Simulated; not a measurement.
# C2HFMg (SMILES C#[C][Mg][F]): one structure at several levels

How do the functionals fare away from a minimum? The structure is a structure displaced at random from a GFN2-xTB minimum.

Computed with an electronic-structure code, Gaussian basis. Level: single points in def2-TZVPP.

Cores are frozen in the correlated methods. The outer core shell of Li, Na, Mg and K is correlated.

## Step 1: Where the work starts

SMILES `C#[C][Mg][F]`, 5 atoms, charge 0, spin multiplicity 1.

Atoms are counted from 1 here; the program's logs count them from 0.

Bond lengths: C1–C2 1.142 Å, C1–H5 1.216 Å, C2–Mg3 2.046 Å, Mg3–F4 1.596 Å. Angles: C2–C1–H5 168.6°, C1–C2–Mg3 172.3°, C2–Mg3–F4 171.3°.

Coordinates:

```
C     1.0079    0.9298    0.7250
C     0.3175    0.1817    0.2077
Mg   -0.9579   -0.9640   -0.9085
F    -2.0067   -1.9693   -1.5703
H     1.8839    1.5330    1.3153
```

## Step 2: CCSD(T)/def2-TZVPP

run/in.yaml reads:

```yaml
crystal:
  periodic: [false, false, false]
  atoms:
    - {symbol: C, position_ang: [1.007900, 0.929800, 0.725000]}
    - {symbol: C, position_ang: [0.317500, 0.181700, 0.207700]}
    - {symbol: Mg, position_ang: [-0.957900, -0.964000, -0.908500]}
    - {symbol: F, position_ang: [-2.006700, -1.969300, -1.570300]}
    - {symbol: H, position_ang: [1.883900, 1.533000, 1.315300]}
basis:
  gaussian: {orbitals: def2-TZVPP}
correlation: {method: ccsd_t}
output: {forces: true}
```

The command line of these runs was not kept.

The log of the run:

```text
Functional definition: HF
  name "HF"
  cite "Fock, Z. Phys. 61, 126 (1930) doi:10.1007/BF01340294"
  parent pbe
  exchange = exact_x
  correlation = 0
946 factors; integrals over basis functions are off by at most 7.7e-4 eV
mean field evaluation 1: about -10211.4470 eV, gradient 4.5e1 eV
mean field evaluation 2: about -10211.6731 eV, gradient 4.5e1 eV
mean field evaluation 4: about -10215.6616 eV, gradient 3.0e0 eV
mean field evaluation 8: about -10215.7093 eV, gradient 2.0e-1 eV
mean field evaluation 16: about -10214.3417 eV, gradient 2.8e1 eV
mean field -10215.70958863 eV, -375.4204029256 hartree, gradient 6.7e-6 eV, S^2 0.000000; 0 other end points of the search recorded, 0 dependent functions left out
4 core orbitals not correlated: weight in the atoms' cores, before any rotation towards them, 1.000 or more for the frozen orbitals, at most 0.000 for the correlated occupied ones
reference -10215.70958863 eV, -375.4204029256 hartree; 13, 13 occupied and 122, 122 virtual orbitals, 946 factors
second order -20.15231605 eV of doubles, -0.00000000 eV of singles
cycle   1  -20.06387477 eV  change    8.8e-2 eV  update   9.1e-2
cycle   2  -20.45638358 eV  change   -3.9e-1 eV  update   2.8e-2
cycle   3  -20.55785118 eV  change   -1.0e-1 eV  update   1.5e-2
cycle   4  -20.55212008 eV  change    5.7e-3 eV  update   4.3e-3
cycle   5  -20.55130682 eV  change    8.1e-4 eV  update   1.7e-3
cycle   6  -20.55247755 eV  change   -1.2e-3 eV  update   4.6e-4
cycle   7  -20.55248824 eV  change   -1.1e-5 eV  update   1.7e-4
cycle   8  -20.55241020 eV  change    7.8e-5 eV  update   4.9e-5
cycle   9  -20.55241187 eV  change   -1.7e-6 eV  update   2.0e-5
cycle  10  -20.55241880 eV  change   -6.9e-6 eV  update   7.4e-6
cycle  11  -20.55240954 eV  change    9.3e-6 eV  update   3.0e-6
perturbative correction -0.68198095 eV, -0.0250623376 hartree
the calculation of the forces begins
Total energy: -10236.94397912 eV, -376.2007523829 hartree
Atom 0 at     1.007900     0.929800     0.725000 Å, force     9.456063     8.274891     6.742894 eV/Å
Atom 1 at     0.317500     0.181700     0.207700 Å, force    -6.673380    -6.693635    -5.127724 eV/Å
Atom 2 at    -0.957900    -0.964000    -0.908500 Å, force     3.438206     3.229366     2.447765 eV/Å
Atom 3 at    -2.006700    -1.969300    -1.570300 Å, force    -3.251287    -3.098939    -2.152963 eV/Å
Atom 4 at     1.883900     1.533000     1.315300 Å, force    -2.969602    -1.711683    -1.909972 eV/Å
Dipole moment:     0.180703     0.166465    -0.064124 e Å
```

Run time: 38 s. Hardware: 4 threads, shared host; peak memory 1.8 GiB.

## Step 3: PBE0-D4/def2-TZVPP

Edit run/in.yaml of step 2 so:

```diff
@@ -10,3 +10,3 @@
   gaussian: {orbitals: def2-TZVPP}
-correlation: {method: ccsd_t}
-output: {forces: true}
+hamiltonian: {xc: pbe0, dispersion: d4}
+output: {forces: true, orbitals: {seedname: orbitals}}
```

The log in run was not kept; the run's report gives a total energy of -10244.473248 eV.

It took 0.65 s on 4 threads, shared host; peak memory 0.23 GiB.

## Step 4: wB97M-V/def2-TZVPP

Edit run/in.yaml of step 3 so:

```diff
@@ -10,3 +10,3 @@
   gaussian: {orbitals: def2-TZVPP}
-hamiltonian: {xc: pbe0, dispersion: d4}
-output: {forces: true, orbitals: {seedname: orbitals}}
+hamiltonian: {xc: {name: wB97M-V}}
+output: {forces: true}
```

The log in run was not kept; the run's report gives a total energy of -10251.024332 eV.

It took 1.8 s on 4 threads, shared host; peak memory 0.32 GiB.

## Step 5: r2SCAN-D4/def2-TZVPP

Edit run/in.yaml of step 4 so:

```diff
@@ -10,3 +10,3 @@
   gaussian: {orbitals: def2-TZVPP}
-hamiltonian: {xc: {name: wB97M-V}}
+hamiltonian: {xc: r2scan, dispersion: d4}
 output: {forces: true}
```

The log of the run:

```text
Functional definition: r2SCAN
  name "r2SCAN"
  cite "Furness, Kaplan, Ning, Perdew & Sun, J. Phys. Chem. Lett. 11, 8208 (2020) doi:10.1021/acs.jpclett.0c02405"
  cite "Furness, Kaplan, Ning, Perdew & Sun, J. Phys. Chem. Lett. 11, 9248 (2020) doi:10.1021/acs.jpclett.0c03077"
  parent r2scan
  parameter k0 = 0.174
  parameter k1 = 0.065
  parameter a1 = 4.9479
  exchange = r2scan_x(k0 = k0, k1 = k1, a1 = a1)
  correlation = r2scan_c
863 factors; their error is unknown
mean field evaluation 1: about -10237.3936 eV, gradient 7.6e1 eV
mean field evaluation 2: about -10204.1377 eV, gradient 1.4e2 eV
mean field evaluation 4: about -10248.7734 eV, gradient 1.8e1 eV
mean field evaluation 8: about -10249.4850 eV, gradient 3.1e-2 eV
mean field evaluation 16: about -10249.4771 eV, gradient 1.7e-5 eV
mean field -10249.47713967 eV, -376.6613375376 hartree, gradient 1.8e-5 eV, S^2 0.000000; 0 other end points of the search recorded, 0 dependent functions left out
the calculation of the forces begins
reference -10249.47715394 eV, -376.6613380620 hartree; 17, 17 occupied and 122, 122 virtual orbitals, 863 factors
Total energy: -10249.49316333 eV, -376.6619263964 hartree
Atom 0 at     1.007900     0.929800     0.725000 Å, force     8.859985     7.656611     6.286100 eV/Å
Atom 1 at     0.317500     0.181700     0.207700 Å, force    -6.081689    -6.087374    -4.671614 eV/Å
Atom 2 at    -0.957900    -0.964000    -0.908500 Å, force     3.474224     3.273108     2.466794 eV/Å
Atom 3 at    -2.006700    -1.969300    -1.570300 Å, force    -3.252590    -3.100730    -2.150020 eV/Å
Atom 4 at     1.883900     1.533000     1.315300 Å, force    -2.999930    -1.741615    -1.931260 eV/Å
Dipole moment:     0.189584     0.170273    -0.054296 e Å
```

It took 0.85 s on 4 threads, shared host; peak memory 0.18 GiB.

## Step 6: PBE-D4/def2-TZVPP

Edit run/in.yaml of step 5 so:

```diff
@@ -10,3 +10,3 @@
   gaussian: {orbitals: def2-TZVPP}
-hamiltonian: {xc: r2scan, dispersion: d4}
+hamiltonian: {xc: pbe, dispersion: d4}
 output: {forces: true}
```

The log of the run:

```text
Functional definition: PBE
  name "PBE"
  cite "Perdew, Burke & Ernzerhof, Phys. Rev. Lett. 77, 3865 (1996) doi:10.1103/PhysRevLett.77.3865"
[... 1 set-up line as earlier in the session ...]
  parameter kappa = 0.804
  parameter beta = 0.06672455060314922
  exchange = pbe_x(kappa = kappa, mu = beta*pi^2/3)
  correlation = pbe_c(beta = beta)
863 factors; their error is unknown
mean field evaluation 1: about -10229.5845 eV, gradient 8.1e1 eV
mean field evaluation 2: about -10154.4366 eV, gradient 1.8e2 eV
mean field evaluation 4: about -10240.9037 eV, gradient 3.5e1 eV
mean field evaluation 8: about -10243.8017 eV, gradient 5.2e-2 eV
mean field evaluation 16: about -10243.7902 eV, gradient 1.3e-5 eV
mean field -10243.79018052 eV, -376.4523456438 hartree, gradient 1.3e-5 eV, S^2 0.000000; 0 other end points of the search recorded, 0 dependent functions left out
the calculation of the forces begins
reference -10243.79022542 eV, -376.4523472938 hartree; 17, 17 occupied and 122, 122 virtual orbitals, 863 factors
Total energy: -10243.85777361 eV, -376.4548296438 hartree
Atom 0 at     1.007900     0.929800     0.725000 Å, force     9.050766     7.971431     6.452561 eV/Å
Atom 1 at     0.317500     0.181700     0.207700 Å, force    -6.437022    -6.491284    -4.938955 eV/Å
Atom 2 at    -0.957900    -0.964000    -0.908500 Å, force     3.655254     3.446210     2.574374 eV/Å
Atom 3 at    -2.006700    -1.969300    -1.570300 Å, force    -3.471384    -3.310043    -2.289460 eV/Å
Atom 4 at     1.883900     1.533000     1.315300 Å, force    -2.797613    -1.616314    -1.798520 eV/Å
Dipole moment:     0.189292     0.169704    -0.044993 e Å
```

Run time: 0.5 s. Hardware: 4 threads, shared host; peak memory 0.16 GiB.

## Step 7: wB97X-V/def2-TZVPP

Edit run/in.yaml of step 6 so:

```diff
@@ -10,3 +10,3 @@
   gaussian: {orbitals: def2-TZVPP}
-hamiltonian: {xc: pbe, dispersion: d4}
+hamiltonian: {xc: {name: wB97X-V}}
 output: {forces: true}
```

The log in run was not kept; the run's report gives a total energy of -10250.063158 eV.

It took 1.8 s on 4 threads, shared host; peak memory 0.3 GiB.

## Step 8: r2SCAN0-D4/def2-TZVPP

Edit run/in.yaml of step 7 so:

```diff
@@ -10,3 +10,3 @@
   gaussian: {orbitals: def2-TZVPP}
-hamiltonian: {xc: {name: wB97X-V}}
+hamiltonian: {xc: {name: r2SCAN0}, dispersion: d4}
 output: {forces: true}
```

The log in run was not kept; the run's report gives a total energy of -10248.704626 eV.

Run time: 0.95 s. Hardware: 4 threads, shared host; peak memory 0.25 GiB.

## Step 9: The levels compared

| method | RMS force component (eV/Å) | RMS error against CCSD(T) (eV/Å) | angle to CCSD(T) forces (°) | dipole (D) |
| --- | --- | --- | --- | --- |
| CCSD(T) | 5.082 | reference | reference | 1.22 |
| PBE0-D4 | 4.686 | 0.446 | 2.4 | 1.27 |
| wB97M-V | 4.620 | 0.547 | 3.5 | 1.23 |
| r2SCAN-D4 | 4.775 | 0.354 | 2.0 | 1.25 |
| PBE-D4 | 4.959 | 0.223 | 2.1 | 1.24 |
| wB97X-V | 4.674 | 0.490 | 3.2 | 1.23 |
| r2SCAN0-D4 | 4.570 | 0.575 | 3.1 | 1.28 |

Energy less the free neutral atoms in their ground states at the same level (atoms from separate runs):

| method | rung | energy less atoms (kJ/mol) | from CCSD(T) (kJ/mol) |
| --- | --- | --- | --- |
| PBE-D4 | GGA | -1972.2 | -120.9 |
| r2SCAN-D4 | meta-GGA | -1930.5 | -79.2 |
| PBE0-D4 | hybrid | -1913.2 | -61.9 |
| r2SCAN0-D4 | hybrid | -1876.1 | -24.8 |
| wB97X-V | range-separated hybrid | -1909.5 | -58.2 |
| wB97M-V | range-separated hybrid | -1907.4 | -56.1 |
| Hartree-Fock | wavefunction | -1357.9 | +493.4 |
| MP2 | wavefunction | -1947.4 | -96.1 |
| CCSD | wavefunction | -1810.6 | +40.7 |
| CCSD(T) | wavefunction | -1851.3 | 0 |

Cost and force error (times from a shared host):

| method | time | RMS force error (eV/Å) |
| --- | --- | --- |
| CCSD(T) | 38 s | 0 |
| PBE0-D4 | 0.65 s | 0.446 |
| wB97M-V | 1.8 s | 0.547 |
| r2SCAN-D4 | 0.85 s | 0.354 |
| PBE-D4 | 0.5 s | 0.223 |
| wB97X-V | 1.8 s | 0.490 |
| r2SCAN0-D4 | 0.95 s | 0.575 |

## Step 10: What came out

| quantity | value |
| --- | --- |
| energy less free atoms, CCSD(T)/def2-TZVPP | -1851.3 kJ/mol |
| RMS force component | 4.570 to 5.082 eV/Å over the methods |
| RMS force error | PBE0-D4 0.446, wB97M-V 0.547, r2SCAN-D4 0.354, PBE-D4 0.223, wB97X-V 0.490, r2SCAN0-D4 0.575 eV/Å |
| HOMO and LUMO, PBE0-D4 | -8.09 and -1.05 eV |
| T1 diagnostic | 0.011 |

What this shows: Against CCSD(T) the functionals' energies less atoms differ by -120.9 to -24.8 kJ/mol, PBE-D4 by -120.9 kJ/mol. The reference is not at the basis limit: in triple zeta CCSD(T) underbinds, which counts against methods that bind more; the gaps are no ranking. For forces PBE-D4 does best and r2SCAN0-D4 worst. Frozen-core CCSD(T) forces in triple zeta carry basis errors of their own, and this is one geometry, so small gaps rank nothing.
